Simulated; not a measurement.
# TaRu: a response run at many settings

Aim: for TaRu, vary one setting at a time.

Method: DFT LDA, scalar-relativistic, plane waves, PAW.

3 further runs of the same task are left out: 3 set aside as unsound or not needed.

**1. The structure to begin with**

Symmetry: P4/mmm, No. 123, tetragonal system. Conventional cell: a = 3.006 Å, b = 3.006 Å, c = 3.362 Å, α = 90.00°, β = 90.00°, γ = 90.00°. Ta (site symmetry 4/mmm) is surrounded by 8 Ru at 2.71 Å and 4 Ta at 3.01 Å. Around Ru (site symmetry 4/mmm) lie 8 Ta at 2.71 Å and 4 Ru at 3.01 Å.

As a file:

```xyz
2
Lattice="3.0060 0.0000 0.0000 0.0000 3.0060 0.0000 0.0000 0.0000 3.3616" Properties=species:S:1:pos:R:3 pbc="T T T"
Ta    1.5030    1.5030    1.6808
Ru    0.0000    0.0000    0.0000
```

This cell was relaxed beforehand with the same method: volume 15.19 Å³/atom, gap on the mesh none (metal).

**2. The reference run: phonons at Γ**

input.yaml reads:

```yaml
crystal:
  lattice:
    - [3.0060130837, 0.0, 0.0]
    - [0.0, 3.0060130837, 0.0]
    - [0.0, 0.0, 3.3616253975]
  atoms:
    - { symbol: Ta, position: [0.5, 0.5, 0.5] }
    - { symbol: Ru, position: [0.0, 0.0, 0.0] }
basis:
  ecutwfc: 420
kpoints:
  mp_grid: { grid: [14, 14, 12] }
hamiltonian:
  xc: lda
scf:
  occupations: { method: fermi_dirac, width: 0.15 }
output:
  eigenvalues: true
phonons:
  method: dfpt
```

Run with:

```bash
> dft run input.yaml --threads 1 --pin off --max-ram 3072MiB --backend cpu --events-out ev --progress --plain --runs-dir out
```

The log of the run:

```text
Warning: RAYON_NUM_THREADS=1 ignored (pool sized by the plan → 1); use --threads N
zone centre: on kpoints.mp_grid the ground state, and the responses unless they are solved on pairs of k-points, stand on 448 of the mesh's 2352 k-points, reduced under 8 symmetry operations, with k and −k counted as one. Each operation leaves every solved displacement unchanged or reverses it
Engine: dft, aarch64-unknown-linux-gnu
Pseudopotentials: kind: paw
Pseudopotential: Ta, paw, valence charge 13, recommended cutoff 420 eV (normal), Ta.paw
Pseudopotential: Ru, paw, valence charge 16, recommended cutoff 420 eV (normal), Ru.paw
Functional definition: SPW92
  exchange = slater_x
  correlation = pw_c
Crystal: 2 atoms, lattice volume = 30.376 Å³
Basis set: ecut = 420 eV, 595 PW (Γ), exchange–correlation on 48×48×48 points (8 copies of the dense FFT grid, shifted against one another)
Bands: 19, of which v1, the nominal top of the filled ones, is band 15 counted from 1 (14 counted from 0)
Symmetry: 16 space group operations
k-points: 448 of 2352 (irreducible under 8 space group operations)
Non-local potential: Ta, projectors of the file, l = 0: 3, l = 1: 2, l = 2: 2, l = 3: 1
Non-local potential: Ru, projectors of the file, l = 0: 3, l = 1: 2, l = 2: 2, l = 3: 1
PAW form: soft (Blöchl's): semilocal exchange-correlation on the pseudo side does not see the compensation charge
PAW frozen core: Ta, regenerated for the run's functional, and the local potential with it (the file was generated under x = pbe(κ = 0.804, μ = 0.2195149727645171), c = pbe(β = 0.06672455060314922))
PAW frozen core: Ru, regenerated for the run's functional, and the local potential with it (the file was generated under x = pbe(κ = 0.804, μ = 0.2195149727645171), c = pbe(β = 0.06672455060314922))
PAW one-centre angular grid: Ta, 590 points (default); XC on 64 Gauss nodes
PAW one-centre angular grid: Ru, 590 points (default); XC on 64 Gauss nodes
Initial density: superposition of atomic densities (neutral atoms: chi_scale 0, normalization atom), corrected by the library's trained network
Initial wavefunctions: pseudopotential atomic-orbital guess
Functional: x = slater, c = lda
SCF iter   1: F=—  HF=-15441.539141 eV  |F-HF|=—  |Δ(HF+E_count)|=         —  Δρ=1.10e-2  dr2=4.55e-2  ethr=1.77e-3  ⟨swp⟩=5.0  Hψ=35964  notcnv=0
preconditioner: auto → none  [metal: Δε(μ)=0.002 eV  Ē_g=5.776 eV  σ=0.150 eV  W_gap=0.00  n_scr=6 (ndim 8)  ℏωp=24.3 eV  f_vac=0.000  D(μ)=1.88/eV (n_scr^D=18)  sad-step TF]
SCF iter   2: F=—  HF=-15441.536883 eV  |F-HF|=—  |Δ(HF+E_count)|=   2.26e-3  Δρ=6.86e-3  dr2=2.16e-2  ethr=1.57e-4  ⟨swp⟩=1.1  Hψ=12134  notcnv=0
SCF iter   3: F=—  HF=-15441.534312 eV  |F-HF|=—  |Δ(HF+E_count)|=   2.57e-3  Δρ=1.25e-3  dr2=5.27e-4  ethr=7.45e-5  ⟨swp⟩=1.2  Hψ=8638  notcnv=0
SCF iter   4: F=—  HF=-15441.534211 eV  |F-HF|=—  |Δ(HF+E_count)|=   1.02e-4  Δρ=2.80e-4  dr2=9.52e-6  ethr=1.82e-6  ⟨swp⟩=2.0  Hψ=14561  notcnv=0
SCF iter   5: F=—  HF=-15441.534210 eV  |F-HF|=—  |Δ(HF+E_count)|=   5.63e-7  Δρ=4.37e-5  dr2=3.19e-7  ethr=3.28e-8  ⟨swp⟩=2.0  Hψ=13968  notcnv=0
SCF iter   6: F=—  HF=-15441.534210 eV  |F-HF|=—  |Δ(HF+E_count)|=   7.81e-9  Δρ=7.51e-6  dr2=1.17e-8  ethr=1.10e-9  ⟨swp⟩=2.0  Hψ=15051  notcnv=0
SCF iter   7: F=—  HF=-15441.534210 eV  |F-HF|=—  |Δ(HF+E_count)|=   2.78e-9  Δρ=1.39e-6  dr2=1.93e-10  ethr=4.02e-11  ⟨swp⟩=2.5  Hψ=14453  notcnv=0
SCF iter   8: F=—  HF=-15441.534210 eV  |F-HF|=—  |Δ(HF+E_count)|=  1.09e-11  Δρ=3.13e-7  dr2=2.61e-11  ethr=1.00e-12  ⟨swp⟩=6.0  Hψ=39568  notcnv=0
SCF iter   9: F=-15441.534210 eV  HF=-15441.534210 eV  |F-HF|=3.64e-12  |Δ(HF+E_count)|=  1.82e-12  Δρ=2.87e-8  dr2=8.34e-14  ethr=1.00e-12  ⟨swp⟩=5.2  Hψ=33815  notcnv=0
SCF 1 converged in 9 iterations: F = -15441.534210 eV  dr2 = 8.34e-14
DFPT response loops at Γ: preconditioner auto → Kerker (q_TF=auto, 2.707 Å⁻¹) (partly filled bands, converged f_vac=0.000); β = 1.00, the filter's whole step (`scf.mixing.beta` (0.50) is not read by the response loops under this deck's `scf.mixing.preconditioner`; to damp them name `kerker` or `kerker_dos`, under which they read `scf.mixing.beta`, and type it under 1.00, their step now; both keys bind the ground state too); Broyden in place of MSR1
SCF converged after 9 iterations
Free energy (F): -15441.534210 eV
Harris-Foulkes:  -15441.534210 eV  (|F-HF|=3.64e-12)
Internal energy: -15441.398583 eV  (E = F + TS)
E sigma→0 (E₀):  -15441.466397 eV
Entropy (-TS):   -0.135627 eV (-67.813 meV/atom)
Fermi energy:    22.045006 eV
--- Per-component energies (eV) ---
  E_band       = -152.722153
  E_kinetic    = 883.998688
  E_local      = -1873.043840  (includes V_loc(G=0)·N_el)
  E_nonlocal   = 369.260374
  E_hartree    = 627.587764
  E_xc         = -407.693450
  E_vxc        = -444.683174  (∫ρ·V_xc dr)
  E_paw        = -11490.661426  (= ΣΔE_a)
  E_vpaw       = -343.429636  (= ΣTr[D̂ρ^β])
  E_aug_tail   = -0.000095  (compensation charges beyond the density's cutoff)
  E_ewald      = -3551.677186
  E_core_change = 0.830588  (= ΣΔE_core)
  E_smearing   = -0.135627  (= −TS)
  E_closure    = 0.000000  (closes the sum)
  Σ components = -15441.534210   (vs F -15441.534210, Δ=0.00e0)
--- Band table (eV; the first three rows and the last of 448) ---
  k-point 0: bands = ["-50.7484", "-46.1541", "-20.8376", "-20.7534", "-20.7534", "-12.6044", "-12.4377", "-12.4377", "13.2418", "15.9100", "16.1651", "19.5975", "19.5975", "20.5696", "22.4689", "23.9650", "26.6310", "26.7688", "26.7688"]
  k-point 1: bands = ["-50.7479", "-46.1541", "-20.8399", "-20.7525", "-20.7525", "-12.6200", "-12.4388", "-12.4388", "13.3817", "16.0090", "16.2338", "19.6219", "19.6219", "20.6083", "22.2988", "23.9416", "26.3628", "26.3628", "26.5460"]
  k-point 2: bands = ["-50.7467", "-46.1541", "-20.8461", "-20.7500", "-20.7500", "-12.6622", "-12.4417", "-12.4417", "13.7888", "16.2858", "16.4372", "19.6969", "19.6969", "20.7186", "21.8315", "23.8380", "25.4878", "25.4878", "26.3117"]
  k-point 447: bands = ["-50.7120", "-46.0984", "-20.9131", "-20.9131", "-20.8398", "-12.9212", "-12.9212", "-12.7234", "18.1054", "18.5948", "18.5948", "18.6945", "19.4391", "19.4391", "21.7004", "22.4581", "25.9101", "27.5340", "29.9349"]
--- Phonons (Γ-DFPT): 4 representative perturbations + reference, on 448 of 2352 k-points (Σ response iterations 12) ---
  k mesh reduced under 8 symmetry operations, with k and −k counted as one. Each operation leaves every solved displacement unchanged or reverses it
  ASR residual: 2.034e-3 → 0.000e0 eV/Å²; symmetrization residual: 8.947e-6 eV/Å²
  ASR residual per site (eV/Å²): 1.27e-3 2.03e-3
  Γ frequencies (cm⁻¹): 0.00 0.00 0.00 150.80 154.77 154.77
  non-analytic LO–TO correction: not included (Born effective charges unavailable; polar crystals: no LO–TO splitting at Γ)
```

Run time: 86 s. Hardware: 1 thread of Arm Neoverse V2, shared host; peak memory 0.99 GiB.

The optical modes at Γ, the three translations left out (i: imaginary):

```tsv
cm⁻¹	meV	modes
151	18.7	1
155	19.2	2
```

**3. The same with occupations fermi-dirac, width 0.5 eV**

input.yaml, as its differences from that of step 2:

```diff
@@ -15,3 +15,3 @@
 scf:
-  occupations: { method: fermi_dirac, width: 0.15 }
+  occupations: { method: fermi_dirac, width: 0.5 }
 output:
```

Run with:

```bash
> dft run input.yaml --threads 1 --pin off --max-ram 3072MiB --backend cpu --events-out ev --progress --plain --runs-dir out
```

The log of the run (excerpt; [...] marks lines left out):

```text
[...]
SCF converged after 9 iterations
Free energy (F): -15442.171831 eV
[...]
E sigma→0 (E₀):  -15441.476218 eV
Entropy (-TS):   -1.391226 eV (-695.613 meV/atom)
Fermi energy:    21.907873 eV
[...]
--- Band table (eV; the first three rows and the last of 448) ---
  k-point 0: bands = ["-50.7510", "-46.0358", "-20.8581", "-20.7524", "-20.7524", "-12.5106", "-12.3265", "-12.3265", "13.2421", "15.9049", "16.1797", "19.5948", "19.5948", "20.5693", "22.5116", "23.9839", "26.7002", "26.8182", "26.8182", "28.7639", "31.7825"]
[...]
--- Phonons (Γ-DFPT): 4 representative perturbations + reference, on 448 of 2352 k-points (Σ response iterations 12) ---
  k mesh reduced under 8 symmetry operations, with k and −k counted as one. Each operation leaves every solved displacement unchanged or reverses it
  ASR residual: 1.230e-3 → 0.000e0 eV/Å²; symmetrization residual: 9.779e-6 eV/Å²
  ASR residual per site (eV/Å²): 1.23e-3 9.40e-4
  Γ frequencies (cm⁻¹): 0.00 0.00 0.00 156.75 156.75 166.99
  non-analytic LO–TO correction: not included (Born effective charges unavailable; polar crystals: no LO–TO splitting at Γ)
```

Wall time 1.7 min (1 thread of Arm Neoverse V2, shared host); peak memory 1 GiB.

**4. Trial: finite displacements of 0.001 Å in the cell itself**

input.yaml, as its differences from that of step 3:

```diff
@@ -15,3 +15,3 @@
 scf:
-  occupations: { method: fermi_dirac, width: 0.5 }
+  occupations: { method: fermi_dirac, width: 0.15 }
 output:
@@ -19,2 +19,5 @@
 phonons:
-  method: dfpt
+  method: fd
+  amplitude: 0.001
+  supercell: [1, 1, 1]
+  dielectric: false
```

Run with:

```bash
> dft run input.yaml --threads 1 --pin off --max-ram 3072MiB --backend cpu --events-out ev --progress --plain --runs-dir out
```

The log of the run (excerpt; [...] marks lines left out):

```text
[...]
SCF converged after 9 iterations
Free energy (F): -15441.534209 eV
[...]
E sigma→0 (E₀):  -15441.466396 eV
Entropy (-TS):   -0.135627 eV (-67.813 meV/atom)
Fermi energy:    22.045006 eV
[...]
--- Forces (eV/Å), atoms counted from 1 ---
  atom   1  Ta     0.00000000    -0.00000000     0.00000000
  atom   2  Ru    -0.00000000     0.00000000     0.00000000
[...]
--- Band table (eV; the first three rows and the last of 252) ---
  k-point 0: bands = ["-50.7484", "-46.1541", "-20.8376", "-20.7534", "-20.7534", "-12.6044", "-12.4377", "-12.4377", "13.2418", "15.9100", "16.1651", "19.5975", "19.5975", "20.5696", "22.4689", "23.9650", "26.6310", "26.7688", "26.7688", "28.7615", "31.7814"]
[...]
--- Phonons: 2 displaced members + reference (amplitude 0.001 Å, Σ member SCF iterations 14) ---
  symmetry images taken by strict's conditions (phonons.symmetry_images: auto; settled by no image being taken that strict refuses)
  ASR residual: 2.020e-4 → 0.000e0 eV/Å²; symmetrization residual: 2.314e-4 eV/Å²
  largest component of a force at the reference: 2.2e-29 eV/Å
  ASR residual per site (eV/Å²): 1.74e-4 2.02e-4
  Γ frequencies (cm⁻¹): 0.00 0.00 0.00 150.80 154.77 154.77
  density of states and harmonic sums: on the 20×20×18 q-mesh, interpolated from the force constants of a 1×1×1 supercell (no non-analytic term)
  largest difference from the sums on the solved wave vectors: F 6.03e-1 eV, S 8.62e-4 and C_V 2.58e-4 eV/K
[...]
```

It took 67 s on 1 thread of Arm Neoverse V2, shared host; peak memory 0.7 GiB.

**5. Changed: collinear spin, 1 μB on the first atom**

input.yaml reads:

```yaml
crystal:
  lattice:
    - [3.0060130837, 0.0, 0.0]
    - [0.0, 3.0060130837, 0.0]
    - [0.0, 0.0, 3.3616253975]
  atoms:
    - { symbol: Ta, position: [0.5, 0.5, 0.5], spin: 1.0 }
    - { symbol: Ru, position: [0.0, 0.0, 0.0] }
basis:
  ecutwfc: 420
kpoints:
  mp_grid: { grid: [14, 14, 12] }
hamiltonian:
  xc: lda
scf:
  occupations: { method: fermi_dirac, width: 0.15 }
output:
  eigenvalues: true
  populations: true
magnetization:
  spin_polarized: true
phonons:
  method: dfpt
```

Run with:

```bash
> dft run input.yaml --threads 1 --pin off --max-ram 3072MiB --backend cpu --events-out ev --progress --plain --runs-dir out
```

The log of the run (excerpt; [...] marks lines left out):

```text
Warning: RAYON_NUM_THREADS=1 ignored (pool sized by the plan → 1); use --threads N
zone centre: on kpoints.mp_grid the ground state, and the responses unless they are solved on pairs of k-points, stand on 448 of the mesh's 2352 k-points, reduced under 8 symmetry operations, with k and −k counted as one. Each operation leaves every solved displacement unchanged or reverses it
[...]
[... 4 set-up lines as earlier in the session ...]
[...]
Crystal: 2 atoms, lattice volume = 30.376 Å³
Basis set: ecut = 420 eV, 595 PW (Γ), exchange–correlation on 48×48×48 points (8 copies of the dense FFT grid, shifted against one another)
Bands: 19, of which v1, the nominal top of the filled ones, is band 15 counted from 1 (14 counted from 0)
[...]
Fermi energy:    22.045006 eV
[...]
--- Band table (eV; the first three rows and the last of 896) ---
  k-point 0 ↑: bands = ["-50.7484", "-46.1541", "-20.8376", "-20.7534", "-20.7534", "-12.6044", "-12.4377", "-12.4377", "13.2418", "15.9100", "16.1651", "19.5975", "19.5975", "20.5696", "22.4689", "23.9650", "26.6310", "26.7688", "26.7688"]
[...]
--- Phonons (Γ-DFPT): 4 representative perturbations + reference, on 448 of 2352 k-points (Σ response iterations 12) ---
  k mesh reduced under 8 symmetry operations, with k and −k counted as one. Each operation leaves every solved displacement unchanged or reverses it
  ASR residual: 1.865e-3 → 0.000e0 eV/Å²; symmetrization residual: 8.526e-6 eV/Å²
  ASR residual per site (eV/Å²): 1.33e-3 1.87e-3
  Γ frequencies (cm⁻¹): 0.00 0.00 0.00 150.80 154.77 154.77
  non-analytic LO–TO correction: not included (Born effective charges unavailable; polar crystals: no LO–TO splitting at Γ)
--- Löwdin populations: 2 sites ---
  site symbol       q [e]    m [muB]
     0     Ta     12.7225     0.0000
     1     Ru     16.0830     0.0000
  spilling = 0.006707 (of n_electrons = 29.000000)
```

It took 3 min on 1 thread of Arm Neoverse V2, shared host; peak memory 1.4 GiB.

(Continued in part 2 of 2.)
